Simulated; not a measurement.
**WH₄ (triplet): PBE, revPBE, r2SCAN, PBE0, B3LYP, BHLYP over vertical spin and charge gaps and displaced geometries, def2-SVP**

How well do these functionals follow the top wave-function level for WH₄ (triplet) over vertical spin and charge gaps and displaced geometries?

Computed with an electronic-structure code, Gaussian basis. Level: def2-SVP, all electrons in the functionals.

The runs, in order: PBE, revPBE, r2SCAN, PBE0, B3LYP, BHLYP, at charge 0, triplet; charge 0, singlet; charge 0, quintet; charge 1, doublet; charge 1, quartet; displaced geometry v1; displaced geometry v2 (not every functional at every point).

16 further runs of the same task are left out: 5 that didn't finish, 11 set aside as unsound or not needed.

**1. The geometry**

The geometry is a PBE0/def2-TZVP stationary point (not a proven minimum). No spin-orbit coupling is included. Elements past krypton take def2 core potentials.

5 atoms, charge 0, spin multiplicity 3.

Atoms are counted from 1 here; the program's logs count them from 0.

Bond lengths: W1–H2 1.704 Å, W1–H3 1.704 Å, W1–H4 1.704 Å, W1–H5 1.704 Å. Angles: H2–W1–H3 109.5°, H2–W1–H4 109.5°, H2–W1–H5 109.5°, H3–W1–H4 109.5°, H3–W1–H5 109.5°, H4–W1–H5 109.5°.

No dispersion term is added. B3LYP takes the VWN-RPA correlation.

The geometry shown and the zero of energy belong to the point charge 0, triplet. The yardstick, UCCSD(T), and other wave-function levels (R restricted, U unrestricted, valence and pair active spaces) come from earlier runs.

**2. PBE, charge 0, triplet**

in.yaml reads:

```yaml
crystal:
  periodic: [false, false, false]
  atoms:
    - {symbol: W, position_ang: [0.000000, 0.000000, 0.000000]}
    - {symbol: H, position_ang: [0.982703, 0.985302, 0.983701]}
    - {symbol: H, position_ang: [-0.986103, -0.981502, 0.984097]}
    - {symbol: H, position_ang: [-0.981699, 0.982499, -0.987499]}
    - {symbol: H, position_ang: [0.985099, -0.986299, -0.980299]}
basis:
  gaussian: {orbitals: def2-SVP}
magnetization: {spin_polarized: true, initial_magnetization: 2}
hamiltonian: {xc: {name: PBE}}
output: {orbitals: {seedname: orbitals}}
```

Run with:

```bash
> dft run in.yaml --threads 1 --pin off --events-out ev --progress --plain --max-ram 2393MiB
```

The program printed:

```text
Functional definition: PBE
  name "PBE"
  cite "Perdew, Burke & Ernzerhof, Phys. Rev. Lett. 77, 3865 (1996) doi:10.1103/PhysRevLett.77.3865"
  parent pbe
  parameter kappa = 0.804
  parameter beta = 0.06672455060314922
  exchange = pbe_x(kappa = kappa, mu = beta*pi^2/3)
  correlation = pbe_c(beta = beta)
539 factors; their error is unknown
mean field evaluation 1: about -1887.2308 eV, gradient 9.7e0 eV
mean field evaluation 2: about -1887.2578 eV, gradient 1.1e1 eV
mean field evaluation 4: about -1888.1062 eV, gradient 2.4e-1 eV
mean field evaluation 8: about -1888.0816 eV, gradient 4.1e-3 eV
mean field -1888.08161901 eV, -69.3857197109 hartree, gradient 4.8e-6 eV, S^2 2.017988; 0 other end points of the search recorded, 0 dependent functions left out
reference -1888.08166894 eV, -69.3857215459 hartree; 10, 8 occupied and 42, 44 virtual orbitals, 539 factors
Total energy: -1888.08166894 eV, -69.3857215459 hartree
```

Wall time 2.4 s (1 thread of Intel Xeon Platinum 8259CL at 2.50GHz, shared host).

From the report: ⟨S²⟩ of the determinant 2.018 (pure triplet: 2.00).

**3. PBE, charge 0, singlet**

in.yaml: that of step 2 with these lines changed.

```diff
@@ -10,3 +10,3 @@
   gaussian: {orbitals: def2-SVP}
-magnetization: {spin_polarized: true, initial_magnetization: 2}
+magnetization: {spin_polarized: true, initial_magnetization: 0}
 hamiltonian: {xc: {name: PBE}}
```

The command is unchanged.

The program printed (excerpt; [...] marks lines left out):

```text
Functional definition: PBE
  name "PBE"
  cite "Perdew, Burke & Ernzerhof, Phys. Rev. Lett. 77, 3865 (1996) doi:10.1103/PhysRevLett.77.3865"
  parent pbe
[...]
539 factors; their error is unknown
[...]
mean field -1887.64190671 eV, -69.3695605818 hartree, gradient 4.8e-6 eV, S^2 1.000087; 13 other end points of the search recorded, 0 dependent functions left out
reference -1887.64195658 eV, -69.3695624148 hartree; 9, 9 occupied and 43, 43 virtual orbitals, 539 factors
Total energy: -1887.64195658 eV, -69.3695624148 hartree
```

It took 29 s on 1 thread of Intel Xeon Platinum 8259CL at 2.50GHz, shared host.

From the report: ⟨S²⟩ of the determinant 1.000 (pure singlet: 0.00). The determinant is far from a pure spin state, so its energy mixes those of several spin states (harmless only where they are near-degenerate, as at dissociation).

From charge 0, triplet: +0.440 eV.

**4. PBE, charge 0, quintet**

in.yaml: that of step 3 with these lines changed.

```diff
@@ -10,3 +10,3 @@
   gaussian: {orbitals: def2-SVP}
-magnetization: {spin_polarized: true, initial_magnetization: 0}
+magnetization: {spin_polarized: true, initial_magnetization: 4}
 hamiltonian: {xc: {name: PBE}}
```

Same command.

The program printed (excerpt; [...] marks lines left out):

```text
Functional definition: PBE
  name "PBE"
  cite "Perdew, Burke & Ernzerhof, Phys. Rev. Lett. 77, 3865 (1996) doi:10.1103/PhysRevLett.77.3865"
  parent pbe
[...]
539 factors; their error is unknown
[...]
mean field -1883.46449359 eV, -69.2160434813 hartree, gradient 4.6e-6 eV, S^2 6.005120; 8 other end points of the search recorded, 0 dependent functions left out
reference -1883.46455247 eV, -69.2160456452 hartree; 11, 7 occupied and 41, 45 virtual orbitals, 539 factors
Total energy: -1883.46455247 eV, -69.2160456452 hartree
```

Run time: 82 s. Hardware: 1 thread of Intel Xeon Platinum 8259CL at 2.50GHz, shared host.

From the report: ⟨S²⟩ of the determinant 6.005 (pure quintet: 6.00).

From charge 0, triplet: +4.617 eV.

**5. PBE, charge 1, doublet**

in.yaml: that of step 4 with these lines changed.

```diff
@@ -10,3 +10,4 @@
   gaussian: {orbitals: def2-SVP}
-magnetization: {spin_polarized: true, initial_magnetization: 4}
+total_charge: 1
+magnetization: {spin_polarized: true, initial_magnetization: 1}
 hamiltonian: {xc: {name: PBE}}
```

The command is unchanged.

The program printed (excerpt; [...] marks lines left out):

```text
Functional definition: PBE
  name "PBE"
  cite "Perdew, Burke & Ernzerhof, Phys. Rev. Lett. 77, 3865 (1996) doi:10.1103/PhysRevLett.77.3865"
  parent pbe
[...]
539 factors; their error is unknown
[...]
mean field -1879.26791162 eV, -69.0618219386 hartree, gradient 2.9e-7 eV, S^2 0.760239; 4 other end points of the search recorded, 0 dependent functions left out
reference -1879.26794704 eV, -69.0618232402 hartree; 9, 8 occupied and 43, 44 virtual orbitals, 539 factors
Total energy: -1879.26794704 eV, -69.0618232402 hartree
```

It took 12 s on 1 thread of Intel Xeon Platinum 8259CL at 2.50GHz, shared host.

From the report: ⟨S²⟩ of the determinant 0.760 (pure doublet: 0.75).

From charge 0, triplet: +8.814 eV.

**6. PBE, charge 1, quartet**

in.yaml: that of step 5 with these lines changed.

```diff
@@ -11,3 +11,3 @@
 total_charge: 1
-magnetization: {spin_polarized: true, initial_magnetization: 1}
+magnetization: {spin_polarized: true, initial_magnetization: 3}
 hamiltonian: {xc: {name: PBE}}
```

Same command.

The program printed (excerpt; [...] marks lines left out):

```text
Functional definition: PBE
  name "PBE"
  cite "Perdew, Burke & Ernzerhof, Phys. Rev. Lett. 77, 3865 (1996) doi:10.1103/PhysRevLett.77.3865"
  parent pbe
[...]
539 factors; their error is unknown
[...]
mean field -1876.97655971 eV, -68.9776163089 hartree, gradient 4.5e-6 eV, S^2 3.753154; 16 other end points of the search recorded, 0 dependent functions left out
reference -1876.97659441 eV, -68.9776175841 hartree; 10, 7 occupied and 42, 45 virtual orbitals, 539 factors
Total energy: -1876.97659441 eV, -68.9776175841 hartree
```

Run time: 24 s. Hardware: 1 thread of Intel Xeon Platinum 8259CL at 2.50GHz, shared host.

From the report: ⟨S²⟩ of the determinant 3.753 (pure quartet: 3.75).

From charge 0, triplet: +11.105 eV.

**7. PBE, displaced geometry v1**

in.yaml reads:

```yaml
crystal:
  periodic: [false, false, false]
  atoms:
    - {symbol: W, position_ang: [0.000576, -0.000021, 0.000882]}
    - {symbol: H, position_ang: [0.982446, 0.969138, 0.973430]}
    - {symbol: H, position_ang: [-0.938396, -0.938356, 0.931212]}
    - {symbol: H, position_ang: [-1.036769, 0.962831, -1.010581]}
    - {symbol: H, position_ang: [0.887645, -0.989787, -1.054871]}
basis:
  gaussian: {orbitals: def2-SVP}
magnetization: {spin_polarized: true, initial_magnetization: 2}
hamiltonian: {xc: {name: PBE}}
output: {orbitals: {seedname: orbitals}}
```

Launched as before.

The program printed (excerpt; [...] marks lines left out):

```text
Functional definition: PBE
  name "PBE"
  cite "Perdew, Burke & Ernzerhof, Phys. Rev. Lett. 77, 3865 (1996) doi:10.1103/PhysRevLett.77.3865"
  parent pbe
[...]
539 factors; their error is unknown
[...]
mean field -1887.99671427 eV, -69.3825995192 hartree, gradient 5.6e-5 eV, S^2 2.017095; 0 other end points of the search recorded, 0 dependent functions left out
reference -1887.99676407 eV, -69.3826013496 hartree; 10, 8 occupied and 42, 44 virtual orbitals, 539 factors
Total energy: -1887.99676407 eV, -69.3826013496 hartree
```

Wall time 2.1 s (1 thread of Intel Xeon Platinum 8259CL at 2.50GHz, shared host).

From the report: ⟨S²⟩ of the determinant 2.017 (pure triplet: 2.00).

From charge 0, triplet: +0.085 eV.

**8. PBE, displaced geometry v2**

in.yaml reads:

```yaml
crystal:
  periodic: [false, false, false]
  atoms:
    - {symbol: W, position_ang: [0.001966, 0.001038, 0.000239]}
    - {symbol: H, position_ang: [0.819795, 0.994714, 0.995534]}
    - {symbol: H, position_ang: [-1.072391, -1.004514, 0.987750]}
    - {symbol: H, position_ang: [-0.984878, 0.904217, -0.965632]}
    - {symbol: H, position_ang: [0.878861, -1.083714, -1.061315]}
basis:
  gaussian: {orbitals: def2-SVP}
magnetization: {spin_polarized: true, initial_magnetization: 2}
hamiltonian: {xc: {name: PBE}}
output: {orbitals: {seedname: orbitals}}
```

Launched as before.

The program printed (excerpt; [...] marks lines left out):

```text
Functional definition: PBE
  name "PBE"
  cite "Perdew, Burke & Ernzerhof, Phys. Rev. Lett. 77, 3865 (1996) doi:10.1103/PhysRevLett.77.3865"
  parent pbe
[...]
539 factors; their error is unknown
[...]
mean field -1887.91544533 eV, -69.3796129409 hartree, gradient 2.7e-5 eV, S^2 2.019081; 0 other end points of the search recorded, 0 dependent functions left out
reference -1887.91549569 eV, -69.3796147915 hartree; 10, 8 occupied and 42, 44 virtual orbitals, 539 factors
Total energy: -1887.91549569 eV, -69.3796147915 hartree
```

Wall time 3.4 s (1 thread of Intel Xeon Platinum 8259CL at 2.50GHz, shared host).

From the report: ⟨S²⟩ of the determinant 2.019 (pure triplet: 2.00).

From charge 0, triplet: +0.166 eV.

**9. revPBE, charge 0, triplet**

in.yaml reads:

```yaml
crystal:
  periodic: [false, false, false]
  atoms:
    - {symbol: W, position_ang: [0.000000, 0.000000, 0.000000]}
    - {symbol: H, position_ang: [0.982703, 0.985302, 0.983701]}
    - {symbol: H, position_ang: [-0.986103, -0.981502, 0.984097]}
    - {symbol: H, position_ang: [-0.981699, 0.982499, -0.987499]}
    - {symbol: H, position_ang: [0.985099, -0.986299, -0.980299]}
basis:
  gaussian: {orbitals: def2-SVP}
magnetization: {spin_polarized: true, initial_magnetization: 2}
hamiltonian: {xc: {name: revPBE}}
```

The command is unchanged.

The program printed (excerpt; [...] marks lines left out):

```text
Functional definition: revPBE
  name "revPBE"
  cite "Zhang & Yang, Phys. Rev. Lett. 80, 890 (1998) doi:10.1103/PhysRevLett.80.890"
  cite "Perdew, Burke & Ernzerhof, Phys. Rev. Lett. 77, 3865 (1996) doi:10.1103/PhysRevLett.77.3865"
[...]
539 factors; their error is unknown
[...]
mean field -1889.50604558 eV, -69.4380664217 hartree, gradient 2.3e-5 eV, S^2 2.019780; 0 other end points of the search recorded, 0 dependent functions left out
reference -1889.50610750 eV, -69.4380686974 hartree; 10, 8 occupied and 42, 44 virtual orbitals, 539 factors
Total energy: -1889.50610750 eV, -69.4380686974 hartree
```

Wall time 2.1 s (1 thread of Intel Xeon Platinum 8259CL at 2.50GHz, shared host).

From the report: ⟨S²⟩ of the determinant 2.020 (pure triplet: 2.00).

**10. revPBE, charge 0, quintet**

in.yaml: that of step 9 with these lines changed.

```diff
@@ -10,3 +10,3 @@
   gaussian: {orbitals: def2-SVP}
-magnetization: {spin_polarized: true, initial_magnetization: 2}
+magnetization: {spin_polarized: true, initial_magnetization: 4}
 hamiltonian: {xc: {name: revPBE}}
```

The command is unchanged.

The program printed (excerpt; [...] marks lines left out):

```text
Functional definition: revPBE
  name "revPBE"
  cite "Zhang & Yang, Phys. Rev. Lett. 80, 890 (1998) doi:10.1103/PhysRevLett.80.890"
  cite "Perdew, Burke & Ernzerhof, Phys. Rev. Lett. 77, 3865 (1996) doi:10.1103/PhysRevLett.77.3865"
[...]
539 factors; their error is unknown
[...]
mean field -1884.84298956 eV, -69.2667022738 hartree, gradient 8.4e-6 eV, S^2 6.007374; 10 other end points of the search recorded, 0 dependent functions left out
reference -1884.84306284 eV, -69.2667049669 hartree; 11, 7 occupied and 41, 45 virtual orbitals, 539 factors
Total energy: -1884.84306284 eV, -69.2667049669 hartree
```

Run time: 37 s. Hardware: 1 thread of Intel Xeon Platinum 8259CL at 2.50GHz, shared host.

From the report: ⟨S²⟩ of the determinant 6.007 (pure quintet: 6.00).

From charge 0, triplet: +4.663 eV.

**11. r2SCAN, charge 0, triplet**

in.yaml: that of step 10 with these lines changed.

```diff
@@ -10,3 +10,4 @@
   gaussian: {orbitals: def2-SVP}
-magnetization: {spin_polarized: true, initial_magnetization: 4}
-hamiltonian: {xc: {name: revPBE}}
+magnetization: {spin_polarized: true, initial_magnetization: 2}
+hamiltonian: {xc: {name: r2SCAN}}
+output: {forces: true}
```

Launched as before.

The program printed:

```text
Functional definition: r2SCAN
  name "r2SCAN"
  cite "Furness, Kaplan, Ning, Perdew & Sun, J. Phys. Chem. Lett. 11, 8208 (2020) doi:10.1021/acs.jpclett.0c02405"
  cite "Furness, Kaplan, Ning, Perdew & Sun, J. Phys. Chem. Lett. 11, 9248 (2020) doi:10.1021/acs.jpclett.0c03077"
  parent r2scan
  parameter k0 = 0.174
  parameter k1 = 0.065
  parameter a1 = 4.9479
  exchange = r2scan_x(k0 = k0, k1 = k1, a1 = a1)
  correlation = r2scan_c
539 factors; their error is unknown
mean field evaluation 1: about -1887.7501 eV, gradient 8.0e0 eV
mean field evaluation 2: about -1887.8557 eV, gradient 8.5e0 eV
mean field evaluation 4: about -1888.3094 eV, gradient 3.4e-1 eV
mean field evaluation 8: about -1888.2871 eV, gradient 1.1e-1 eV
mean field evaluation 16: about -1888.2871 eV, gradient 9.7e-6 eV
mean field -1888.28709008 eV, -69.3932706334 hartree, gradient 9.7e-6 eV, S^2 2.023528; 0 other end points of the search recorded, 0 dependent functions left out
the calculation of the forces begins
reference -1888.28710731 eV, -69.3932712668 hartree; 10, 8 occupied and 42, 44 virtual orbitals, 539 factors
Total energy: -1888.28710731 eV, -69.3932712668 hartree
Atom 0 at     0.000000     0.000000     0.000000 Å, force    -0.000000     0.000000     0.000004 eV/Å
Atom 1 at     0.982703     0.985302     0.983701 Å, force     0.018958     0.019008     0.018978 eV/Å
Atom 2 at    -0.986103    -0.981502     0.984097 Å, force    -0.019023    -0.018935     0.018985 eV/Å
Atom 3 at    -0.981699     0.982499    -0.987499 Å, force    -0.018941     0.018956    -0.019053 eV/Å
Atom 4 at     0.985099    -0.986299    -0.980299 Å, force     0.019006    -0.019029    -0.018914 eV/Å
Dipole moment:     0.000000    -0.000000    -0.000000 e Å
```

It took 4.8 s on 1 thread of Intel Xeon Platinum 8259CL at 2.50GHz, shared host.

From the report: ⟨S²⟩ of the determinant 2.024 (pure triplet: 2.00).

**12. r2SCAN, charge 0, singlet**

in.yaml: that of step 11 with these lines changed.

```diff
@@ -10,4 +10,3 @@
   gaussian: {orbitals: def2-SVP}
-magnetization: {spin_polarized: true, initial_magnetization: 2}
+magnetization: {spin_polarized: true, initial_magnetization: 0}
 hamiltonian: {xc: {name: r2SCAN}}
-output: {forces: true}
```

Launched as before.

The program printed (excerpt; [...] marks lines left out):

```text
Functional definition: r2SCAN
  name "r2SCAN"
  cite "Furness, Kaplan, Ning, Perdew & Sun, J. Phys. Chem. Lett. 11, 8208 (2020) doi:10.1021/acs.jpclett.0c02405"
  cite "Furness, Kaplan, Ning, Perdew & Sun, J. Phys. Chem. Lett. 11, 9248 (2020) doi:10.1021/acs.jpclett.0c03077"
  parent r2scan
[...]
539 factors; their error is unknown
[...]
mean field -1887.71457527 eV, -69.3722311024 hartree, gradient 2.3e-6 eV, S^2 1.003571; 11 other end points of the search recorded, 0 dependent functions left out
reference -1887.71459259 eV, -69.3722317388 hartree; 9, 9 occupied and 43, 43 virtual orbitals, 539 factors
Total energy: -1887.71459259 eV, -69.3722317388 hartree
```

It took 53 s on 1 thread of Intel Xeon Platinum 8259CL at 2.50GHz, shared host.

From the report: ⟨S²⟩ of the determinant 1.004 (pure singlet: 0.00). The determinant is far from a pure spin state, so its energy mixes those of several spin states (harmless only where they are near-degenerate, as at dissociation).

From charge 0, triplet: +0.573 eV.

**13. r2SCAN, charge 0, quintet**

in.yaml: that of step 12 with these lines changed.

```diff
@@ -10,3 +10,3 @@
   gaussian: {orbitals: def2-SVP}
-magnetization: {spin_polarized: true, initial_magnetization: 0}
+magnetization: {spin_polarized: true, initial_magnetization: 4}
 hamiltonian: {xc: {name: r2SCAN}}
```

Launched as before.

The program printed (excerpt; [...] marks lines left out):

```text
Functional definition: r2SCAN
  name "r2SCAN"
  cite "Furness, Kaplan, Ning, Perdew & Sun, J. Phys. Chem. Lett. 11, 8208 (2020) doi:10.1021/acs.jpclett.0c02405"
  cite "Furness, Kaplan, Ning, Perdew & Sun, J. Phys. Chem. Lett. 11, 9248 (2020) doi:10.1021/acs.jpclett.0c03077"
  parent r2scan
[...]
539 factors; their error is unknown
[...]
mean field -1883.51745482 eV, -69.2179897705 hartree, gradient 5.6e-6 eV, S^2 6.024247; 19 other end points of the search recorded, 0 dependent functions left out
reference -1883.51748055 eV, -69.2179907164 hartree; 11, 7 occupied and 41, 45 virtual orbitals, 539 factors
Total energy: -1883.51748055 eV, -69.2179907164 hartree
```

It took 1.9 min on 1 thread of Intel Xeon Platinum 8259CL at 2.50GHz, shared host.

From the report: ⟨S²⟩ of the determinant 6.024 (pure quintet: 6.00).

From charge 0, triplet: +4.770 eV.

**14. r2SCAN, charge 1, doublet**

in.yaml: that of step 13 with these lines changed.

```diff
@@ -10,3 +10,4 @@
   gaussian: {orbitals: def2-SVP}
-magnetization: {spin_polarized: true, initial_magnetization: 4}
+total_charge: 1
+magnetization: {spin_polarized: true, initial_magnetization: 1}
 hamiltonian: {xc: {name: r2SCAN}}
```

Same command.

The program printed (excerpt; [...] marks lines left out):

```text
Functional definition: r2SCAN
  name "r2SCAN"
  cite "Furness, Kaplan, Ning, Perdew & Sun, J. Phys. Chem. Lett. 11, 8208 (2020) doi:10.1021/acs.jpclett.0c02405"
  cite "Furness, Kaplan, Ning, Perdew & Sun, J. Phys. Chem. Lett. 11, 9248 (2020) doi:10.1021/acs.jpclett.0c03077"
  parent r2scan
[...]
539 factors; their error is unknown
[...]
mean field -1879.26476058 eV, -69.0617061399 hartree, gradient 1.2e-5 eV, S^2 0.767107; 6 other end points of the search recorded, 0 dependent functions left out
reference -1879.26476985 eV, -69.0617064807 hartree; 9, 8 occupied and 43, 44 virtual orbitals, 539 factors
Total energy: -1879.26476985 eV, -69.0617064807 hartree
```

Wall time 14 s (1 thread of Intel Xeon Platinum 8259CL at 2.50GHz, shared host).

From the report: ⟨S²⟩ of the determinant 0.767 (pure doublet: 0.75).

From charge 0, triplet: +9.022 eV.

**15. r2SCAN, charge 1, quartet**

in.yaml: that of step 14 with these lines changed.

```diff
@@ -11,3 +11,3 @@
 total_charge: 1
-magnetization: {spin_polarized: true, initial_magnetization: 1}
+magnetization: {spin_polarized: true, initial_magnetization: 3}
 hamiltonian: {xc: {name: r2SCAN}}
```

Same command.

The program printed (excerpt; [...] marks lines left out):

```text
Functional definition: r2SCAN
  name "r2SCAN"
  cite "Furness, Kaplan, Ning, Perdew & Sun, J. Phys. Chem. Lett. 11, 8208 (2020) doi:10.1021/acs.jpclett.0c02405"
  cite "Furness, Kaplan, Ning, Perdew & Sun, J. Phys. Chem. Lett. 11, 9248 (2020) doi:10.1021/acs.jpclett.0c03077"
  parent r2scan
[...]
539 factors; their error is unknown
[...]
mean field -1876.96873239 eV, -68.9773286602 hartree, gradient 1.7e-5 eV, S^2 3.753854; 7 other end points of the search recorded, 0 dependent functions left out
reference -1876.96874197 eV, -68.9773290122 hartree; 10, 7 occupied and 42, 45 virtual orbitals, 539 factors
Total energy: -1876.96874197 eV, -68.9773290122 hartree
```

Wall time 44 s (1 thread of Intel Xeon Platinum 8259CL at 2.50GHz, shared host).

From the report: ⟨S²⟩ of the determinant 3.754 (pure quartet: 3.75).

From charge 0, triplet: +11.318 eV.

(Continued in part 2 of 3.)
